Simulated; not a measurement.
# NaH: optics and band edges

What do the bands imply for light and for carriers? Levels are solved on a fine mesh after the ground state. Runs: cell and atoms relaxed (PAW); reference run (PAW); unstrained (PAW); all lengths changed by -0.5 % (PAW); all lengths changed by +0.5 % (PAW); z strained by -0.5 %, x and y held (PAW); z strained by +0.5 %, x and y held (PAW); equal xy, yz and zx engineering shears of -0.5 % (PAW); equal xy, yz and zx engineering shears of +0.5 % (PAW); atom 1 moved by (0.010, 0.010, 0.010) Å (PAW); atom 1 moved by (-0.010, -0.010, -0.010) Å (PAW).

Computed with an electronic-structure code (DFT PBEsol, frozen-core PAW, scalar-relativistic unless said, unless a step's input says otherwise).

## 1. The starting structure

Symmetry: Fm-3m, No. 225, cubic system. The conventional cell has a = 4.880 Å, b = 4.880 Å, c = 4.880 Å, α = 90.00°, β = 90.00°, γ = 90.00°. Na (site symmetry m-3m) is surrounded by 6 H at 2.44 Å. Around H (site symmetry m-3m) lie 6 Na at 2.44 Å.

Coordinates:

```xyz
2
Lattice="0.0000 2.4400 2.4400 2.4400 0.0000 2.4400 2.4400 2.4400 0.0000" Properties=species:S:1:pos:R:3 pbc="T T T"
Na    0.0000    0.0000    0.0000
H     2.4400    2.4400    2.4400
```

Cartesian axes are those of the input's lattice vectors. The structure goes back to a database entry.

## 2. Cell and atoms relaxed, PAW

The input, input.yaml:

```yaml
crystal:
  lattice:
    - [0.0, 2.44, 2.44]
    - [2.44, 0.0, 2.44]
    - [2.44, 2.44, 0.0]
  atoms:
    - { symbol: Na, position: [0.0, 0.0, 0.0] }
    - { symbol: H, position: [0.5, 0.5, 0.5] }
kpoints:
  mp_grid: { grid: [12, 12, 12] }
scf:
  occupations: { method: fermi_dirac, width: 0.05 }
hamiltonian:
  xc: pbesol
  pseudopotentials: { kind: paw }
relax:
  f_tol: 0.002
  max_steps: 80
  cell: {}
output:
  forces: true
  stress: true
```

Run with:

```
> dft run input.yaml --threads 1 --pin off --max-ram 3072MiB --backend cpu --events-out ev --progress --plain --runs-dir out
```

Standard output:

```text
Engine: dft
Pseudopotentials: kind: paw
Pseudopotential: Na, paw, valence charge 9, recommended cutoff 420 eV (normal), Na.paw
Pseudopotential: H, paw, valence charge 1, recommended cutoff 420 eV (normal), H.paw
Functional definition: PBEsol
  exchange = pbesol_x
  correlation = pbesol_c
Crystal: 2 atoms, lattice volume = 29.054 Å³
Basis set: ecut = 420 eV, 537 PW (Γ), exchange–correlation on 48×48×48 points (8 copies of the dense FFT grid, shifted against one another)
Bands: 9, of which v1, the nominal top of the filled ones, is band 5 counted from 1 (4 counted from 0)
Symmetry: 48 space group operations
Space group: Fm-3m (ITA 225), of the structure as read, at distance tolerance 3.1e-5 Å
k-points: 72 of 1728
Non-local potential: Na, projectors of the file, l = 0: 3, l = 1: 2, l = 2: 1
Non-local potential: H, projectors of the file, l = 0: 2, l = 1: 1
PAW form: soft (Blöchl's): semilocal exchange-correlation on the pseudo side does not see the compensation charge
PAW frozen core: Na, regenerated for the run's functional, and the local potential with it (the file was generated under x = pbe(κ = 0.804, μ = 0.2195149727645171), c = pbe(β = 0.06672455060314922))
PAW one-centre angular grid: Na, 110 points (default); XC on 64 Gauss nodes
PAW one-centre angular grid: H, 110 points (default); XC on 64 Gauss nodes
Initial density: superposition of atomic densities (neutral atoms: chi_scale 0, normalization atom), corrected by the library's trained network
Initial wavefunctions: pseudopotential atomic-orbital guess
Functional: x = pbesol(κ = 0.804, μ = 0.12345679012345678), c = pbesol(β = 0.046)
SCF iter   1: F=—  HF=-1491.908769 eV  |F-HF|=—  |Δ(HF+E_count)|=         —  Δρ=6.35e-3  dr2=1.02e-2  ethr=1.77e-3  ⟨swp⟩=5.2  Hψ=4178  notcnv=0
preconditioner: auto → none  [insulator: Δε(μ)=3.422 eV  Ē_g=10.743 eV  σ=0.050 eV  W_gap=1.00  n_scr=8 (ndim 8)  ℏωp=9.7 eV  f_vac=0.000  D(μ)=0.00/eV (n_scr^D=0)  ε∞_Penn≈1.8]
SCF iter   2: F=—  HF=-1491.904878 eV  |F-HF|=—  |Δ(HF+E_count)|=   3.89e-3  Δρ=1.80e-3  dr2=8.47e-4  ethr=1.02e-4  ⟨swp⟩=1.4  Hψ=1256  notcnv=0
SCF iter   3: F=—  HF=-1491.904608 eV  |F-HF|=—  |Δ(HF+E_count)|=   2.71e-4  Δρ=8.04e-5  dr2=1.13e-6  ethr=8.47e-6  ⟨swp⟩=1.9  Hψ=714  notcnv=0
SCF iter   4: F=—  HF=-1491.904599 eV  |F-HF|=—  |Δ(HF+E_count)|=   8.31e-6  Δρ=2.06e-5  dr2=8.20e-8  ethr=1.13e-8  ⟨swp⟩=2.4  Hψ=841  notcnv=0
iter 5 did not close the SCF: its close was put off for the readings that it lacked (scf_convergence_deferred on its scf_iter line)
SCF iter   5: F=-1491.904600 eV  HF=-1491.904600 eV  |F-HF|=1.56e-10  |Δ(HF+E_count)|=   2.07e-7  Δρ=3.87e-6  dr2=3.24e-9  ethr=8.20e-10  ⟨swp⟩=3.0  Hψ=1007  notcnv=0
SCF iter   6: F=-1491.904600 eV  HF=-1491.904600 eV  |F-HF|=2.30e-11  |Δ(HF+E_count)|=  5.79e-10  Δρ=4.36e-7  dr2=1.50e-11  ethr=3.24e-11  ⟨swp⟩=1.3  Hψ=1937  notcnv=0
SCF 1 converged in 6 iterations: F = -1491.904600 eV  dr2 = 1.50e-11
relax step   1: F+E_penalty+E_count = -1491.90459950 eV  Δ(F+E_penalty+E_count) = +0.000e0 eV  max|allowed force component| = 5.711e-31 eV/Å  Δτ_max = 0.0000 Å  P = -1.186 GPa  Ω = 29.054 Å³  (6 SCF iters, dr2 threshold 1.00e-7 eV, accepted)
Crystal: 2 atoms, lattice volume = 27.772 Å³
Initial density: handed on by an earlier stage of this run
Initial wavefunctions: those handed on with the density
iter 1 solved again at ethr=1.92e-5 eV; its pass at ethr=3.10e-3 eV (dr2=1.92e-3 eV) is discarded
SCF iter   1: F=—  HF=-1491.911501 eV  |F-HF|=—  |Δ(HF+E_count)|=         —  Δρ=2.44e-3  dr2=1.92e-3  ethr=1.92e-5  ⟨swp⟩=1.0  Hψ=5653  notcnv=0
preconditioner: auto → none  [insulator: Δε(μ)=3.635 eV  Ē_g=11.122 eV  σ=0.050 eV  W_gap=1.00  n_scr=8 (ndim 8)  ℏωp=10.0 eV  f_vac=0.000  D(μ)=0.00/eV (n_scr^D=0)  ε∞_Penn≈1.8]
SCF iter   2: F=—  HF=-1491.910854 eV  |F-HF|=—  |Δ(HF+E_count)|=   6.47e-4  Δρ=5.44e-4  dr2=1.17e-4  ethr=1.92e-5  ⟨swp⟩=1.7  Hψ=696  notcnv=0
SCF iter   3: F=—  HF=-1491.910815 eV  |F-HF|=—  |Δ(HF+E_count)|=   3.92e-5  Δρ=9.26e-5  dr2=1.44e-6  ethr=1.17e-6  ⟨swp⟩=2.0  Hψ=717  notcnv=0
SCF iter   4: F=-1491.910816 eV  HF=-1491.910816 eV  |F-HF|=1.19e-7  |Δ(HF+E_count)|=   1.07e-6  Δρ=2.95e-5  dr2=1.17e-7  ethr=2.00e-9  ⟨swp⟩=4.0  Hψ=1872  notcnv=0
SCF 2 converged in 4 iterations: F = -1491.910816 eV  dr2 = 1.17e-7
relax step   2: F+E_penalty+E_count = -1491.91081603 eV  Δ(F+E_penalty+E_count) = -6.217e-3 eV  max|allowed force component| = 1.972e-31 eV/Å  Δτ_max = 0.0000 Å  P = -0.218 GPa  Ω = 27.772 Å³  energy of the carried Pulay correction = +4.639e-4 eV  (4 SCF iters, dr2 threshold 2.00e-7 eV, accepted)
Crystal: 2 atoms, lattice volume = 27.499 Å³
iter 1 solved again at ethr=9.87e-7 eV; its pass at ethr=3.10e-3 eV (dr2=9.87e-5 eV) is discarded
SCF iter   1: F=—  HF=-1491.911134 eV  |F-HF|=—  |Δ(HF+E_count)|=         —  Δρ=5.51e-4  dr2=1.01e-4  ethr=9.87e-7  ⟨swp⟩=2.7  Hψ=5404  notcnv=0
preconditioner: auto → none  [insulator: Δε(μ)=3.616 eV  Ē_g=11.164 eV  σ=0.050 eV  W_gap=1.00  n_scr=8 (ndim 8)  ℏωp=10.0 eV  f_vac=0.000  D(μ)=0.00/eV (n_scr^D=0)  ε∞_Penn≈1.8]
SCF iter   2: F=—  HF=-1491.911093 eV  |F-HF|=—  |Δ(HF+E_count)|=   4.13e-5  Δρ=1.26e-4  dr2=6.43e-6  ethr=9.87e-7  ⟨swp⟩=1.8  Hψ=702  notcnv=0
SCF iter   3: F=—  HF=-1491.911091 eV  |F-HF|=—  |Δ(HF+E_count)|=   1.51e-6  Δρ=2.74e-5  dr2=1.23e-7  ethr=6.43e-8  ⟨swp⟩=1.8  Hψ=709  notcnv=0
SCF iter   4: F=-1491.911091 eV  HF=-1491.911091 eV  |F-HF|=9.87e-9  |Δ(HF+E_count)|=   7.44e-8  Δρ=9.38e-6  dr2=1.13e-8  ethr=1.19e-9  ⟨swp⟩=4.0  Hψ=1726  notcnv=0
SCF 3 converged in 4 iterations: F = -1491.911091 eV  dr2 = 1.13e-8
relax step   3: F+E_penalty+E_count = -1491.91109128 eV  Δ(F+E_penalty+E_count) = -2.752e-4 eV  max|allowed force component| = 1.808e-31 eV/Å  Δτ_max = 0.0000 Å  P = +0.017 GPa  Ω = 27.499 Å³  energy of the carried Pulay correction = +5.657e-4 eV  (4 SCF iters, dr2 threshold 1.19e-7 eV, accepted)
Initial wavefunctions: pseudopotential atomic-orbital guess (no wavefunctions were taken with the density)
iter 1 solved again at ethr=5.69e-8 eV; its pass at ethr=3.10e-3 eV (dr2=5.69e-6 eV) is discarded
SCF iter   1: F=—  HF=-1491.910589 eV  |F-HF|=—  |Δ(HF+E_count)|=         —  Δρ=9.82e-5  dr2=2.96e-7  ethr=5.69e-8  ⟨swp⟩=3.1  Hψ=5866  notcnv=0
preconditioner: auto → none  [insulator: Δε(μ)=3.606 eV  Ē_g=11.158 eV  σ=0.050 eV  W_gap=1.00  n_scr=8 (ndim 8)  ℏωp=10.0 eV  f_vac=0.000  D(μ)=0.00/eV (n_scr^D=0)  ε∞_Penn≈1.8]
SCF iter   2: F=—  HF=-1491.910582 eV  |F-HF|=—  |Δ(HF+E_count)|=   7.18e-6  Δρ=4.81e-5  dr2=6.38e-8  ethr=2.96e-9  ⟨swp⟩=2.0  Hψ=720  notcnv=0
SCF iter   3: F=—  HF=-1491.910583 eV  |F-HF|=—  |Δ(HF+E_count)|=   5.08e-7  Δρ=6.29e-6  dr2=1.42e-9  ethr=6.38e-10  ⟨swp⟩=2.0  Hψ=720  notcnv=0
SCF iter   4: F=-1491.910583 eV  HF=-1491.910583 eV  |F-HF|=4.48e-11  |Δ(HF+E_count)|=   7.93e-9  Δρ=3.46e-7  dr2=9.42e-12  ethr=1.00e-12  ⟨swp⟩=4.0  Hψ=2733  notcnv=0
SCF 4 converged in 4 iterations: F = -1491.910583 eV  dr2 = 9.42e-12
relax step   4: F+E_penalty+E_count = -1491.91058273 eV  Δ(F+E_penalty+E_count) = +5.085e-4 eV  max|allowed force component| = 1.428e-31 eV/Å  Δτ_max = 0.0000 Å  P = +0.006 GPa  Ω = 27.499 Å³  stress off target by 5.57e-3 GPa  SCF on the basis re-selected at this cell (its energy is not comparable with the rows above)  (4 SCF iters)
basis re-selected at this cell: Δ(F+E_penalty+E_count) = +5.085e-4 eV, ΔP = -0.011 GPa vs the last step (what re-selecting the basis moved, of the pressure what is left beyond the Pulay correction that the steps carried, after the strain that the cell walked since its last selection, with what the two solves' SCF thresholds leave and, on support functions, any second-order correction that the steps lacked; it is no measure of the basis error at this ecutwfc). This SCF's stress stands 5.57e-3 GPa from its target on what of the cell is left free (relax.cell.stress_tol is 5.00e-2 GPa) and its largest allowed force component is 1.43e-31 eV/Å (relax.f_tol is 2.00e-3 eV/Å): within both
SCF converged after 4 iterations
Free energy (F): -1491.910583 eV
Harris-Foulkes:  -1491.910583 eV  (|F-HF|=4.48e-11)
Internal energy: -1491.910583 eV  (E = F + TS)
E sigma→0 (E₀):  -1491.910583 eV
Fermi energy:    2.824526 eV
--- Per-component energies (eV) ---
  E_band       = -224.453015
  E_kinetic    = 133.886940
  E_local      = -1320.308306  (includes V_loc(G=0)·N_el)
  E_nonlocal   = 117.281108
  E_hartree    = 472.597631
  E_xc         = -47.214161
  E_vxc        = -61.146672  (∫ρ·V_xc dr)
  E_paw        = -253.790633  (= ΣΔE_a)
  E_vpaw       = -39.360482  (= ΣTr[D̂ρ^β])
  E_aug_tail   = -0.000912  (compensation charges beyond the density's cutoff)
  E_ewald      = -594.416944
  E_core_change = 0.054694  (= ΣΔE_core)
  E_smearing   = -0.000000  (= −TS)
  E_closure    = 0.000000  (closes the sum)
  Σ components = -1491.910583   (vs F -1491.910583, Δ=0.00e0)
--- Forces (eV/Å), atoms counted from 1 ---
  atom   1  Na    -0.00000000    -0.00000000     0.00000000
  atom   2  H      0.00000000    -0.00000000     0.00000000
  max |Σ_I F_I| component: 3.39e-31 eV/Å
--- Stress (GPa, compression-positive) ---
        0.005570       0.000000       0.000000
        0.000000       0.005570       0.000000
        0.000000       0.000000       0.005570
  P = ⅓ Tr σ = 0.0056 GPa (0.056 kbar)
--- Relaxed structure (3 steps of the walk, 3 accepted, 1 SCFs on fresh bases) ---
  F+E_penalty+E_count = -1491.91058273 eV   max|allowed force component| = 1.428e-31 eV/Å   (the final SCF, on the basis selected at the relaxed cell)
  cell:  # Å, volume = 27.4989 Å³
    - [1.1719355675659856e-33, 2.395676856212178, 2.395676856212178]
    - [2.395676856212178, 4.585834829606031e-34, 2.395676856212178]
    - [2.395676856212178, 2.395676856212178, -2.0381488131582354e-34]
  atoms:
    - { symbol: Na, position: [1.644407397867689e-36, -5.960976817280492e-36, -3.083263871007035e-36] }
    - { symbol: H, position: [0.5, 0.5, 0.5] }
```

Wall time 5 s (1 thread of Intel Xeon Platinum 8488C (Sapphire Rapids), shared host); peak memory 0.34 GiB.

Step by step:

```csv
step,energy from step 1 (eV/cell),largest force component (eV/Å),pressure (GPa),volume (Å³)
1,0.0000,0.0000,-1.19,29.05
2,-0.0062,0.0000,-0.22,27.77
3,-0.0065,0.0000,0.02,27.50
4,-0.0060,0.0000,0.01,27.50
```

Step 1 is the start. Step 4 repeats the geometry before on a plane-wave basis chosen anew for that cell, so the energy can jump there without any move; the table keeps such jumps.

| input's cell | before | after | change |
| --- | --- | --- | --- |
| a (Å) | 3.451 | 3.388 | -1.8 % |
| b (Å) | 3.451 | 3.388 | -1.8 % |
| c (Å) | 3.451 | 3.388 | -1.8 % |
| volume (Å³/atom) | 14.53 | 13.75 | -5.4 % |

## 3. Reference run, fine mesh, PAW

The input, input.yaml:

```yaml
crystal:
  lattice:
    - [0.0, 2.39567685621, 2.39567685621]
    - [2.39567685621, 0.0, 2.39567685621]
    - [2.39567685621, 2.39567685621, 0.0]
  atoms:
    - { symbol: Na, position: [0.0, 0.0, 0.0] }
    - { symbol: H, position: [0.5, 0.5, 0.5] }
kpoints:
  mp_grid: { grid: [8, 8, 8] }
scf:
  occupations: { method: fixed }
hamiltonian:
  xc: pbesol
  pseudopotentials: { kind: paw }
output:
  forces: true
  stress: true
  eigenvalues: true
  eigenstates:
    nscf_kmesh: { grid: [14, 14, 14] }
    de_dk: true
    e_range: [-9, 13.60668665687]
  optics:
    e_range: [0, 25]
    de: 0.2
    sigma: 0.1
    bands: { spectra_wanted_up_to: 25 }
    nscf_kmesh: { grid: [14, 14, 14] }
checkpoint:
  write: ck
  write_wavefunctions: false
```

Run with:

```
> dft run input.yaml --threads 1 --pin off --max-ram 3072MiB --backend cpu --events-out ev --progress --plain --runs-dir out
```

Standard output:

```text
[... 7 set-up lines as earlier in the session ...]
Crystal: 2 atoms, lattice volume = 27.499 Å³
Basis set: ecut = 420 eV, 537 PW (Γ), exchange–correlation on 48×48×48 points (8 copies of the dense FFT grid, shifted against one another)
Bands: 9, of which v1, the nominal top of the filled ones, is band 5 counted from 1 (4 counted from 0)
[... 1 set-up line as earlier in the session ...]
Space group: Fm-3m (ITA 225), of the structure as read, at distance tolerance 3.0e-5 Å
k-points: 29 of 512
[... 9 set-up lines as earlier in the session ...]
SCF iter   1: F=—  HF=-1491.914749 eV  |F-HF|=—  |Δ(HF+E_count)|=         —  Δρ=6.63e-3  dr2=1.03e-2  ethr=1.77e-3  ⟨swp⟩=4.3  Hψ=1459  notcnv=0  defer=53
preconditioner: auto → none  [insulator: Δε(μ)=3.508 eV  Ē_g=11.093 eV  n_scr=8 (ndim 8)  ℏωp=10.0 eV  f_vac=0.000  ε∞_Penn≈1.8]
SCF iter   2: F=—  HF=-1491.910879 eV  |F-HF|=—  |Δ(HF+E_count)|=   3.87e-3  Δρ=1.92e-3  dr2=9.19e-4  ethr=1.03e-4  ⟨swp⟩=1.7  Hψ=523  notcnv=0  defer=46
SCF iter   3: F=—  HF=-1491.910596 eV  |F-HF|=—  |Δ(HF+E_count)|=   2.83e-4  Δρ=8.81e-5  dr2=1.22e-6  ethr=9.19e-6  ⟨swp⟩=2.0  Hψ=345  notcnv=0  defer=56
SCF iter   4: F=—  HF=-1491.910587 eV  |F-HF|=—  |Δ(HF+E_count)|=   8.43e-6  Δρ=2.92e-5  dr2=1.20e-7  ethr=1.22e-8  ⟨swp⟩=2.2  Hψ=318  notcnv=0  defer=19
SCF iter   5: F=—  HF=-1491.910588 eV  |F-HF|=—  |Δ(HF+E_count)|=   3.29e-7  Δρ=5.03e-6  dr2=6.15e-9  ethr=1.20e-9  ⟨swp⟩=3.0  Hψ=406  notcnv=0  defer=20
SCF iter   6: F=—  HF=-1491.910588 eV  |F-HF|=—  |Δ(HF+E_count)|=  5.58e-10  Δρ=3.60e-7  dr2=1.17e-11  ethr=6.15e-11  ⟨swp⟩=3.0  Hψ=377  notcnv=0  defer=20
SCF iter   7: F=-1491.910588 eV  HF=-1491.910588 eV  |F-HF|=4.55e-13  |Δ(HF+E_count)|=  9.32e-12  Δρ=1.23e-8  dr2=5.18e-14  ethr=1.00e-12  ⟨swp⟩=6.7  Hψ=1301  notcnv=0
SCF 1 converged in 7 iterations: F = -1491.910588 eV  dr2 = 5.18e-14
NSCF: frozen V_eff on 104 k-points
Optics k sum: 0 of 104 k-points
[...]
NSCF: frozen V_eff on 1 k-points
NSCF: frozen V_eff on 1 k-points
NSCF: frozen V_eff on 104 k-points
output.optics: what the bands over the 23 summed would add to eps1, eps2 and the energy-loss function is held between a lower and an upper bound (4 Lanczos steps). eps1, eps2 and their loss function (loss_summed_bands) are given on every row as the summed bands alone make them. Along an axis, on a row where the two bounds hold the loss function to about 1 % of the greater of itself and 0.5 % of |1/eps|, its cell (loss_completed) is given, with the completed eps1 and eps2 that it is formed of (a cell that is left empty reads nan in the table and null in the record). The two bounds hold it so along every axis on all 126 rows up to 25.000 eV. The run works to bound the rows up to 25.000 eV and no higher ones: a peak of the loss function over that energy may be left empty with no warning. To have the run work for it, set output.optics.bands.spectra_wanted_up_to to a higher energy. perfect_screening_sum, loss_f_sum_n_eff and, beside carriers, perfect_screening_limit are those of loss_summed_bands: over the bounded function the two sums would run over rows that are not all bounded, and lack what the bands left out lay past the top of the energy grid. Bounded is said of the bands left out alone, which are those that the basis at basis.ecutwfc holds: it says nothing of that cutoff, of the k-point mesh, of what the sum inside its cells errs by (eps2_relative_error), of the factors of all_electron_strengths, nor of how far the SCF is converged. The bands left out are taken at the k-points, and what their mean over the points' cells stands off that by is in neither bound: the run's estimate of it, which the test of a row counts in, is 0.01 % of |eps| at the most among the values given; where the mean stood off by over 0.5 % the points' spread read 0.1 to 3 times that
SCF converged after 7 iterations
Free energy (F): -1491.910588 eV
Harris-Foulkes:  -1491.910588 eV  (|F-HF|=4.55e-13)
Internal energy: -1491.910588 eV  (E = F + TS)
E sigma→0 (E₀):  -1491.910588 eV
Fermi energy:    0.977913 eV
--- Per-component energies (eV) ---
  E_band       = -224.453005
  E_kinetic    = 133.886920
  E_local      = -1320.308450  (includes V_loc(G=0)·N_el)
  E_nonlocal   = 117.281198
  E_hartree    = 472.597701
  E_xc         = -47.214158
  E_vxc        = -61.146669  (∫ρ·V_xc dr)
  E_paw        = -253.790637  (= ΣΔE_a)
  E_vpaw       = -39.360495  (= ΣTr[D̂ρ^β])
  E_aug_tail   = -0.000912  (compensation charges beyond the density's cutoff)
  E_ewald      = -594.416944
  E_core_change = 0.054694  (= ΣΔE_core)
  E_smearing   = -0.000000  (= −TS)
  E_closure    = 0.000000  (closes the sum)
  Σ components = -1491.910588   (vs F -1491.910588, Δ=0.00e0)
--- Forces (eV/Å), atoms counted from 1 ---
  atom   1  Na    -0.00000000     0.00000000    -0.00000000
  atom   2  H      0.00000000    -0.00000000    -0.00000000
  max |Σ_I F_I| component: 6.84e-31 eV/Å
--- Stress (GPa, compression-positive) ---
        0.005757       0.000000       0.000000
        0.000000       0.005757      -0.000000
        0.000000       0.000000       0.005757
  P = ⅓ Tr σ = 0.0058 GPa (0.058 kbar)
--- Band table (eV; the first three rows and the last of 29) ---
  k-point 0: bands = ["-48.9447", "-20.9866", "-20.9866", "-20.9866", "-2.8083", "11.6248", "16.5412", "16.5412", "16.5412"]
  k-point 1: bands = ["-48.9436", "-21.0023", "-20.9885", "-20.9885", "-2.5322", "10.6734", "13.9337", "15.7769", "15.7769"]
  k-point 2: bands = ["-48.9408", "-21.0398", "-20.9929", "-20.9929", "-1.7460", "8.2080", "12.5117", "14.9858", "14.9858"]
  k-point 28: bands = ["-48.9344", "-21.0512", "-21.0512", "-21.0245", "0.9779", "6.8457", "6.8457", "9.3612", "17.5481"]
--- Fermi surface from the table of eigenstates not read: on its mesh, or on one of the eight of every second point, the electrons fill whole bands (an insulator's do; a metal wants a denser output.eigenstates.nscf_kmesh) ---
```

Run time: 14 s. Hardware: 1 thread of Intel Xeon Platinum 8488C (Sapphire Rapids), shared host; peak memory 0.66 GiB.

Dielectric function (mesh 14×14×14, lines of 0.1 eV; smoothed further over energy, so single values depart from the program's file; independent particles, no excitons); n, R and the loss function are for light polarised along x:

```csv
E (eV),Re εxx,Im εxx,n,R,loss
1.0,3.41,0.00,1.85,0.089,0.000
2.0,3.67,0.00,1.92,0.099,0.000
3.0,4.27,0.00,2.07,0.121,0.000
4.0,6.10,0.00,2.47,0.180,0.000
5.0,7.91,10.50,3.24,0.371,0.061
6.0,-2.41,4.20,1.10,0.452,0.179
7.0,-1.43,2.20,0.77,0.401,0.320
8.0,-0.73,1.09,0.54,0.362,0.634
9.0,-0.18,0.81,0.57,0.231,1.179
10.0,0.07,0.60,0.58,0.162,1.646
11.0,0.21,0.52,0.62,0.115,1.664
12.0,0.32,0.35,0.63,0.079,1.568
13.0,0.44,0.26,0.69,0.046,1.003
14.0,0.53,0.22,0.74,0.028,0.656
15.0,0.58,0.18,0.77,0.021,0.492
16.0,0.64,0.10,0.80,0.013,0.238
17.0,0.75,0.09,0.87,0.006,0.166
18.0,0.76,0.06,0.87,0.005,0.110
19.0,0.83,0.04,0.91,0.002,0.062
20.0,0.88,0.05,0.94,0.001,0.068
21.0,0.93,0.07,0.97,0.001,0.083
22.0,0.87,0.10,0.93,0.002,0.133
23.0,0.91,0.07,0.96,0.001,0.080
24.0,0.95,0.04,0.97,0.000,0.046
25.0,0.99,0.04,0.99,0.000,0.039
```

On the fine mesh the gap is 3.616 eV and the least direct gap 4.518 eV.

[end of part 1 of 2]
